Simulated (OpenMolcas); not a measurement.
**Tm⁴⁺: CASSCF and CASPT2 terms and fine-structure levels**

Aim: the low terms and levels of Tm⁴⁺, with their order and spacing, then second-order correlation under several settings.

Program: OpenMolcas 26.06. Level of theory: state-averaged CASSCF and CASPT2, spin-orbit coupling by RASSI with atomic mean-field integrals. These are calculated values, not measurements, unless marked.

## 1. The atom as given

* Species: Tm⁴⁺ (thulium, Z = 69, 65 electrons)
* Basis: ANO-RCC-VDZP [7s6p4d2f1g], 68 functions
* Scalar Hamiltonian: DKH2, point nucleus
* Inactive shells: 1s 2s 2p 3s 3p 3d 4s 4p 4d 5s 5p
* Active space: 11 electrons in 7 orbitals (4f)
* Some configurations of this space: 4f¹¹
* Orbitals: optimised for each spin and parity, averaged over all roots

Outer shells as boxes (Hund's rule):

4f11
```
4f [↑↓][↑↓][↑↓][↑↓][↑ ][↑ ][↑ ]
```

The work runs as a chain of OpenMolcas steps in one folder; each step below is one input file. Labels, J, g values, rates, χT and fits are worked out afterwards by a script from the matrices that RASSI stores.

## 2. Basis and integrals

Input file a.inp:

```
&GATEWAY
Coord
1

Tm 0.0 0.0 0.0
Basis=ANO-RCC-VDZP
Group=XYZ
NoMove
AngMom=0.0 0.0 0.0
AMFI
&SEWARD
```

Started as:

```console
$ OMP_NUM_THREADS=1 MOLCAS_MEM=2252 MOLCAS_PROJECT=a pymolcas a.inp > a.log
```

Log:

```text
Basis set label: TM.ANO-RCC...7S6P4D2F1G.

      Electronic valence basis set:
      ------------------
      Associated Effective Charge  69.000000 au
      Associated Actual Charge     69.000000 au
      Nuclear Model: Point charge

      Shell  nPrim  nBasis  Cartesian Spherical Contaminant
         s      25       7        X
         p      22       6        X
         d      15       4                 X
         f      11       2                 X
         g       4       1                 X
                  Relativistic Douglas-Kroll-Hess integrals:
                    - DKH order of Hamiltonian: 2
                    - DKH order of Properties : 0
                  Atomic mean-field integrals
```

## 3. Reference wave functions, quartets of odd parity, 35 roots

Input file a.inp:

```
&RASSCF
FileOrb=start.orb
Symmetry=2
Spin=4
nActEl=11 0 0
Inactive=15 12
Ras2=0 7
CIRoot=35 35 1
SDav=35
CIMx=300
Iter=120 100
PrWF=0.3
OrbListing=Nothing
MaxOrb=0
Atom
>>> COPY $Project.JobIph JOB001
```

Started as:

```console
$ OMP_NUM_THREADS=1 MOLCAS_MEM=2252 MOLCAS_PROJECT=a pymolcas a.inp > a.log
```

start.orb holds the contracted functions of the basis, ordered by shell, or the orbitals of the step before.

Log, cut to the lines that bear on the results:

```text
[...]
      Number of active orbitals                  7
[...]
      Spin quantum number                      1.5
[...]
      Active orbitals                            0   7
[...]
      Number of CSFs                            35
      Number of root(s) required                35
[...]
      Convergence after  9 iterations
[...]
      Natural orbitals and occupation numbers for root  1
      sym 2:   1.747614   1.281233   1.885836   1.384493   1.679716   1.208998   1.812109
      Natural orbitals and occupation numbers for root  2
      sym 2:   1.593186   1.426151   1.376759   1.964024   1.189496   1.821360   1.629023
      Natural orbitals and occupation numbers for root  3
      sym 2:   1.642693   1.437268   1.381878   1.965349   1.111622   1.889155   1.572035
::    RASSCF root number  1 Total energy: -13551.91751361
::    RASSCF root number  2 Total energy: -13551.91751361
::    RASSCF root number  3 Total energy: -13551.91751361
[...]
::    RASSCF root number 27 Total energy: -13551.77805179
::    RASSCF root number 28 Total energy: -13551.77805179
::    RASSCF root number 29 Total energy: -13551.77805179
::    RASSCF root number 30 Total energy: -13551.77805179
```

## 4. CASSCF: doublets of odd parity, 112 roots

Input file a.inp:

```
&RASSCF
FileOrb=start.orb
Symmetry=2
Spin=2
nActEl=11 0 0
Inactive=15 12
Ras2=0 7
CIRoot=112 112 1
SDav=112
CIMx=300
Iter=120 100
PrWF=0.3
OrbListing=Nothing
MaxOrb=0
Atom
>>> COPY $Project.JobIph JOB002
```

Log, cut to the lines that bear on the results:

```text
[...]
      Number of active orbitals                  7
[...]
      Spin quantum number                      0.5
[...]
      Active orbitals                            0   7
[...]
      Number of CSFs                           112
      Number of root(s) required               112
[...]
      Convergence after  8 iterations
[...]
      Natural orbitals and occupation numbers for root  1
      sym 2:   1.543049   1.569491   1.539607   1.605570   1.603109   1.565480   1.573694
      Natural orbitals and occupation numbers for root  2
      sym 2:   1.581782   1.583999   1.576457   1.591488   1.540181   1.596377   1.529717
      Natural orbitals and occupation numbers for root  3
      sym 2:   1.607637   1.595719   1.536737   1.581599   1.543705   1.570529   1.564074
::    RASSCF root number  1 Total energy: -13551.82988869
::    RASSCF root number  2 Total energy: -13551.82988869
::    RASSCF root number  3 Total energy: -13551.82988869
[...]
::    RASSCF root number 27 Total energy: -13551.78554255
::    RASSCF root number 28 Total energy: -13551.78554255
::    RASSCF root number 29 Total energy: -13551.78554255
::    RASSCF root number 30 Total energy: -13551.78554255
```

## 5. State interaction with spin-orbit coupling

Input file a.inp:

```
&RASSI
NrOfJobIphs=2 35 96
1 2 3 4 5 6 7 8 9 10 11 12 13 14 15 16 17 18 19 20 21 22 23 24 25 26 27
28 29 30 31 32 33 34 35
1 2 3 4 5 6 7 8 9 10 11 12 13 14 15 16 17 18 19 20 21 22 23 24 25 26 27
28 29 30 31 32 33 34 35 36 37 38 39 40 41 42 43 44 45 46 47 48 49 50 51
52 53 54 55 56 57 58 59 60 61 62 63 64 65 66 67 68 69 70 71 72 73 74 75
76 77 78 79 80 81 82 83 84 85 86 87 88 89 90 91 92 93 94 95 96
IphNames
JOB001
JOB002
EJob
SpinOrbit
DIPRint=1.0
SOCoupling=1000.0
Subsets=2
MEES
Property=10
'ANGMOM' 1 'ANGMOM' 2 'ANGMOM' 3 'MLTPL  1' 1 'MLTPL  1' 2 'MLTPL  1' 3
'AMFI' 1 'AMFI' 2 'AMFI' 3 'MLTPL  2' 6
SOProperty=3
'ANGMOM' 1 'ANGMOM' 2 'ANGMOM' 3
```

Log:

```text
SPIN-FREE ENERGIES:
  (Shifted by EMIN (a.u.) =     -13551.9175136061)

 SF State       Relative EMIN(au)   Rel lowest level(eV)    D:o, cm**(-1)      L_eff

     1             0.0000000000        0.0000000000              0.0000         6.0
     2             0.0000000000        0.0000000000              0.0000         6.0
     3             0.0000000000        0.0000000000              0.0000         6.0
     4             0.0000000000        0.0000000000              0.0000         6.0
     5             0.0000000000        0.0000000000              0.0000         6.0
     6             0.0000000000        0.0000000000              0.0000         6.0
     7             0.0000000000        0.0000000000              0.0000         6.0
     8             0.0000000000        0.0000000000              0.0000         6.0
     9             0.0000000000        0.0000000000              0.0000         6.0
    10             0.0000000000        0.0000000000              0.0000         6.0
    11             0.0000000000        0.0000000000              0.0000         6.0
    12             0.0000000000        0.0000000000              0.0000         6.0
    13             0.0000000000        0.0000000000              0.0000         6.0
    36             0.0876249201        2.3843955464          19231.4470         5.0
    37             0.0876249201        2.3843955464          19231.4470         5.0
    38             0.0876249201        2.3843955464          19231.4470         5.0
    39             0.0876249201        2.3843955464          19231.4470         5.0
    40             0.0876249201        2.3843955464          19231.4470         5.0
    41             0.0876249201        2.3843955464          19231.4470         5.0
    42             0.0876249201        2.3843955464          19231.4470         5.0
    43             0.0876249201        2.3843955464          19231.4470         5.0
    44             0.0876249201        2.3843955464          19231.4470         5.0
    45             0.0876249201        2.3843955464          19231.4470         5.0
    46             0.0876249201        2.3843955464          19231.4470         5.0
    14             0.0887484278        2.4149677473          19478.0285         3.0
    15             0.0887484278        2.4149677473          19478.0285         3.0
    16             0.0887484278        2.4149677473          19478.0285         2.5
    17             0.0887484278        2.4149677473          19478.0285         1.6
    18             0.0887484278        2.4149677473          19478.0285         3.0
    19             0.0887484278        2.4149677473          19478.0285         3.0
    20             0.0887484278        2.4149677473          19478.0285         2.9
    21             0.0887484278        2.4149677473          19478.0285         3.0
    47             0.1165207040        3.1706898833          25573.3386         4.0
    48             0.1165207040        3.1706898833          25573.3386         4.0
    49             0.1165207040        3.1706898833          25573.3386         4.0
    50             0.1165207040        3.1706898833          25573.3386         4.0
    51             0.1165207040        3.1706898833          25573.3386         4.0
    52             0.1165207040        3.1706898833          25573.3386         4.0
    53             0.1165207040        3.1706898833          25573.3386         4.0
    54             0.1165207040        3.1706898833          25573.3386         4.0
Eigenvalues of complex Hamiltonian:
   -----------------------------------
  (Shifted by EMIN (a.u.) =     -13551.9175136061)

 SO State       Relative EMIN(au)   Rel lowest level(eV)    D:o, cm**(-1)     J-value

     1            -0.0441981785        0.0000000000              0.0000         7.2
     2            -0.0441981785        0.0000000000              0.0000         7.3
     3            -0.0441981785        0.0000000000              0.0000         6.6
     4            -0.0441981785        0.0000000000              0.0000         6.1
     5            -0.0441981785        0.0000000000              0.0000         5.0
     6            -0.0441981785        0.0000000000              0.0000         6.3
     7            -0.0441981785        0.0000000000              0.0000         5.9
     8            -0.0441981785        0.0000000000              0.0000         6.3
     9            -0.0441981785        0.0000000000              0.0000         6.5
    10            -0.0441981785        0.0000000000              0.0000         6.9
    11            -0.0441981785        0.0000000000              0.0000         3.0
    12            -0.0441981785        0.0000000000              0.0000         6.7
    13            -0.0441981785        0.0000000000              0.0000         6.6
    14            -0.0441981785        0.0000000000              0.0000         5.6
    15            -0.0441981785        0.0000000000              0.0000         5.8
    16            -0.0441981785        0.0000000000              0.0000         3.0
    17            -0.0080946231        0.9824277899           7923.8145         6.2
    18            -0.0080946231        0.9824277899           7923.8145         5.2
    19            -0.0080946231        0.9824277899           7923.8145         5.4
    20            -0.0080946231        0.9824277899           7923.8145         6.0
    21            -0.0080946231        0.9824277899           7923.8145         5.6
    22            -0.0080946231        0.9824277899           7923.8145         3.6
    23            -0.0080946231        0.9824277899           7923.8145         5.6
    24            -0.0080946231        0.9824277899           7923.8145         5.0
    25            -0.0080946231        0.9824277899           7923.8145         5.5
    26            -0.0080946231        0.9824277899           7923.8145         5.3
    27            -0.0080946231        0.9824277899           7923.8145         5.8
    28            -0.0080946231        0.9824277899           7923.8145         4.9
    29            -0.0080946231        0.9824277899           7923.8145         5.1
    30            -0.0080946231        0.9824277899           7923.8145         3.1
    31             0.0125125513        1.5431775723          12446.5665         3.2
    32             0.0125125513        1.5431775723          12446.5665         4.4
    33             0.0125125513        1.5431775723          12446.5665         4.4
    34             0.0125125513        1.5431775723          12446.5665         4.7
    35             0.0125125513        1.5431775723          12446.5665         4.0
    36             0.0125125513        1.5431775723          12446.5665         4.7
    37             0.0125125513        1.5431775723          12446.5665         4.0
    38             0.0125125513        1.5431775723          12446.5665         4.1
    39             0.0125125513        1.5431775723          12446.5665         4.6
    40             0.0125125513        1.5431775723          12446.5665         4.1
    41             0.0125125513        1.5431775723          12446.5665         5.2
Weights of the five most important spin-orbit-free states for each spin-orbit state.

 SO State  Total energy (au)           Spin-free states, spin, and weights
 -------------------------------------------------------------------------------------------------------
    1        -0.044198      12 1.5  0.3862   13 1.5  0.3231   11 1.5  0.1002   10 1.5  0.0434    8 1.5  0.0223
    2        -0.044198      13 1.5  0.4351   12 1.5  0.3197   10 1.5  0.0960   11 1.5  0.0291    8 1.5  0.0289
    3        -0.044198      11 1.5  0.2737   10 1.5  0.2317   12 1.5  0.1045   13 1.5  0.0969    9 1.5  0.0698
    4        -0.044198      11 1.5  0.1857    7 1.5  0.1637    9 1.5  0.1387    8 1.5  0.1142   10 1.5  0.1082
    5        -0.044198       8 1.5  0.2913    9 1.5  0.2374    7 1.5  0.0991   12 1.5  0.0787    5 1.5  0.0474
    6        -0.044198       7 1.5  0.1991    8 1.5  0.1352   11 1.5  0.1334    9 1.5  0.1316    6 1.5  0.0842
    7        -0.044198       8 1.5  0.1596    9 1.5  0.1468    5 1.5  0.1259    7 1.5  0.0991    1 1.5  0.0967
    8        -0.044198       5 1.5  0.1778    4 1.5  0.1502    7 1.5  0.1267   10 1.5  0.1091    1 1.5  0.1048
    9        -0.044198       6 1.5  0.2509    9 1.5  0.1548    8 1.5  0.1469    5 1.5  0.1449    1 1.5  0.0837
   10        -0.044198      10 1.5  0.2501    7 1.5  0.1214   11 1.5  0.1063   13 1.5  0.1019    6 1.5  0.0911
   11        -0.044198       2 1.5  0.3763    3 1.5  0.3274    1 1.5  0.0730    4 1.5  0.0663    6 1.5  0.0541
   12        -0.044198      10 1.5  0.1352   11 1.5  0.1270    5 1.5  0.1250    6 1.5  0.0939    1 1.5  0.0814
```

Time for these steps: 40 s (1 thread of Arm Neoverse V2, shared host).

The roots that group into whole terms:

```csv
configuration,term,E (eV)
4f¹¹,⁴I°,0.0000
4f¹¹,²H°(1),2.3844
4f¹¹,⁴F°,2.4150
4f¹¹,⁴S°,2.4150
4f¹¹,²G°,3.1707
4f¹¹,²K°,3.5911
4f¹¹,⁴G°,3.7949
4f¹¹,²D°(1),4.3865
4f¹¹,²P°,4.3993
4f¹¹,²I°,5.8268
4f¹¹,²L°,5.9462
4f¹¹,⁴D°,6.2099
4f¹¹,²H°(2),6.6546
4f¹¹,²D°(2),6.8266
4f¹¹,²F°,8.0632
```

Levels with spin-orbit coupling, from the RASSI matrices grouped by J:

```tsv
Configuration	Term	J	E (eV)	g	Leading %	Second
4f¹¹	⁴I°	15/2	0.0000	1.197	97	3 ²K°
4f¹¹	⁴I°	13/2	0.9824	1.107	99	
4f¹¹	⁴I°	11/2	1.5432	0.986	84	15 ²H°(1)
4f¹¹	⁴I°	9/2	1.9092	0.829	64	22 ²H°(1)
4f¹¹	⁴F°	9/2	2.5559	1.180	60	23 ²G°
4f¹¹	²H°(1)	11/2	3.0914	1.104	67	18 ⁴G°
4f¹¹	⁴S°	3/2	3.1600	1.695	68	18 ²P°
4f¹¹	⁴F°	7/2	3.4451	1.202	89	10 ²G°
4f¹¹	⁴F°	5/2	3.7276	1.051	86	12 ²D°(1)
4f¹¹	⁴F°	3/2	3.7591	0.761	62	21 ²D°(1)
4f¹¹	²H°(1)	9/2	3.8617	1.065	30	30 ⁴F°
4f¹¹	²K°	15/2	4.3505	1.065	93	5 ²L°
4f¹¹	⁴G°	11/2	4.4433	1.234	79	18 ²H°(1)
4f¹¹	²G°	7/2	4.5485	0.945	68	21 ⁴G°
4f¹¹	⁴G°	9/2	4.6467	1.113	71	16 ²H°(1)
4f¹¹	²K°	13/2	5.1627	0.944	93	7 ²I°
4f¹¹	²P°	3/2	5.1693	1.032	36	26 ⁴F°
4f¹¹	²P°	1/2	5.4712	0.632	95	5 ⁴D°
4f¹¹	⁴G°	7/2	5.6134	0.970	76	21 ²G°
4f¹¹	⁴G°	5/2	5.6540	0.698	77	17 ²D°(1)
4f¹¹	²G°	9/2	5.7060	1.062	36	31 ²H°(1)
4f¹¹	²D°(1)	5/2	5.7524	1.078	63	16 ⁴G°
4f¹¹	⁴D°	5/2	6.6428	1.273	50	41 ²D°(2)
4f¹¹	²I°	11/2	6.7298	0.973	72	27 ²H°(2)
4f¹¹	²L°	17/2	6.7889	1.059	100	
4f¹¹	²D°(1)	3/2	6.8290	1.048	43	42 ²P°
4f¹¹	⁴D°	7/2	6.9556	1.415	95	4 ²F°
4f¹¹	²I°	13/2	7.0604	1.068	93	7 ²K°
4f¹¹	⁴D°	3/2	7.3752	1.095	71	25 ²D°(2)
4f¹¹	²L°	15/2	7.7124	0.947	95	5 ²K°
4f¹¹	²H°(2)	9/2	8.0129	0.912	98	
4f¹¹	⁴D°	1/2	8.0846	0.031	95	5 ²P°
```

The table of levels holds 32 of 37 computed; the rest, higher up, is left out.

Orbitals of the lowest block:

```csv
shell,space,energy (hartree),mean occupation,⟨r²⟩ (bohr²)
1s,inactive,-2192.0951,2.000,0.000516
2s,inactive,-376.5585,2.000,0.00843
2p,inactive,-333.5833,6.000,0.00688
3s,inactive,-88.3655,2.000,0.0555
3p,inactive,-75.0147,6.000,0.0558
3d,inactive,-58.0157,10.000,0.0468
4s,inactive,-20.1476,2.000,0.280
4p,inactive,-15.6334,6.000,0.315
4d,inactive,-9.4063,10.000,0.377
4f,RAS2,,11.000,0.641
5s,inactive,-4.2083,2.000,1.68
5p,inactive,-2.9656,6.000,2.13
```

The strongest lines between these levels (CASSCF energies, vacuum wavelengths; moments from the reference wave functions; branching within the model space):

```csv
upper,lower,type,λ (nm),A (s-1),branching %
4f¹¹ ²H°_9/2(2),4f¹¹ ²H°_11/2(1),M1,251.9,8.99e+00,27.8
4f¹¹ ²K°_15/2,4f¹¹ ⁴I°_15/2,M1,285,3.61e+01,81.7
4f¹¹ ²K°_13/2,4f¹¹ ⁴I°_13/2,M1,296.6,1.04e+01,45.2
4f¹¹ ²G°_9/2,4f¹¹ ⁴I°_11/2,M1,297.8,9.48e+00,15.5
4f¹¹ ²I°_11/2,4f¹¹ ²H°_11/2(1),M1,340.8,7.44e+00,32.7
4f¹¹ ²K°_13/2,4f¹¹ ⁴I°_11/2,M1,342.5,7.26e+00,31.7
4f¹¹ ⁴G°_11/2,4f¹¹ ⁴I°_13/2,M1,358.2,1.05e+01,51.7
4f¹¹ ²K°_15/2,4f¹¹ ⁴I°_13/2,M1,368.1,8.08e+00,18.3
4f¹¹ ²H°_9/2(2),4f¹¹ ⁴G°_9/2,M1,368.3,8.71e+00,27.0
4f¹¹ ²L°_15/2,4f¹¹ ²K°_15/2,M1,368.8,2.49e+01,69.1
4f¹¹ ²I°_13/2,4f¹¹ ²K°_15/2,M1,457.5,1.03e+01,35.7
4f¹¹ ²H°_9/2(1),4f¹¹ ⁴I°_11/2,M1,534.8,1.79e+01,43.0
4f¹¹ ²D°_5/2(1),4f¹¹ ⁴F°_7/2,M1,537.3,4.58e+01,90.0
4f¹¹ ²H°_11/2(1),4f¹¹ ⁴I°_13/2,M1,587.9,4.15e+01,88.7
4f¹¹ ²G°_9/2,4f¹¹ ²H°_9/2(1),M1,672.2,2.47e+01,40.4
4f¹¹ ²D°_3/2(1),4f¹¹ ²P°_3/2,M1,747,2.71e+01,45.5
4f¹¹ ⁴G°_9/2,4f¹¹ ²H°_11/2(1),M1,797.2,2.98e+01,82.8
4f¹¹ ²H°_9/2(1),4f¹¹ ⁴F°_9/2,M1,949.5,1.91e+01,45.9
4f¹¹ ²G°_9/2,4f¹¹ ⁴G°_11/2,M1,981.9,1.50e+01,24.4
4f¹¹ ⁴I°_13/2,4f¹¹ ⁴I°_15/2,M1,1262,1.82e+01,100.0
4f¹¹ ⁴G°_7/2,4f¹¹ ⁴G°_9/2,M1,1283,1.21e+01,50.0
4f¹¹ ²L°_15/2,4f¹¹ ²L°_17/2,M1,1343,5.65e+00,15.7
```

No electric-quadrupole rates were computed, so the branching of forbidden lines counts M1 decays alone.

(Part 1 of 2 ends here.)
